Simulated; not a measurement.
The system is YN.

```xyz
2
Lattice="0.0000 2.6480 2.6480 2.6480 0.0000 2.6480 2.6480 2.6480 0.0000" Properties=species:S:1:pos:R:3 pbc="T T T"
Y     0.0000    0.0000    0.0000
N     1.3240    1.3240    1.3240
```

The cell comes from a database or a generator and needn't be the stable form of this composition.

* Program: an electronic-structure code
* Task: relaxation of cell and atoms
* Functional: HSEsol
* Potentials or basis: built-in PAW
* Cutoff: 420 eV (not typed: the program's choice for these potentials)
* k mesh: 5 × 5 × 5
* Occupations: fermi-dirac, width 0.05 eV
* Spin: no spin polarisation

At the start: volume 18.57 Å³/atom.

**Question.** Where does the relaxation end?

**Answer.** It ends after 7 steps and the volume is 17.78 Å³/atom (-4.3 %); space group F-43m (No. 216, to 0.05 Å).

Step by step:
| step | energy change (eV) | largest force (eV/Å) | volume (Å³) |
| --- | --- | --- | --- |
| 1 | 0.0000 | 0.0000 | 37.13 |
| 2 | -0.0192 | 0.0000 | 34.68 |
| 3 | -0.0272 | 0.0000 | 35.63 |
| 4 | -0.0273 | 0.0000 | 35.58 |
| 5 | -0.0258 | 0.0000 | 35.58 |
| 6 | -0.0258 | 0.0000 | 35.55 |
| 7 | -0.0258 | 0.0000 | 35.55 |

Final structure:
```xyz
2
Lattice="0.0000 2.6098 2.6098 2.6098 0.0000 2.6098 2.6098 2.6098 0.0000" Properties=species:S:1:pos:R:3 pbc="T T T"
Y     0.0000    0.0000    0.0000
N     1.3049    1.3049    1.3049
```

Caveat: the plane-wave basis is chosen anew once the cell has moved, so the energies of steps on either side of that aren't comparable; the PAW data sets come from PBE, with cores solved anew for the run's functional, which leaves a small shift of forces and pressure.

Time and hardware: the HSEsol cell relaxation behind this (2 atoms in its input) needed 39 s (wall time) on one NVIDIA H100 GPU, with 2 threads of AMD EPYC 7R13 (Zen 3). The host was shared, so the time is rough. The program was a development build.
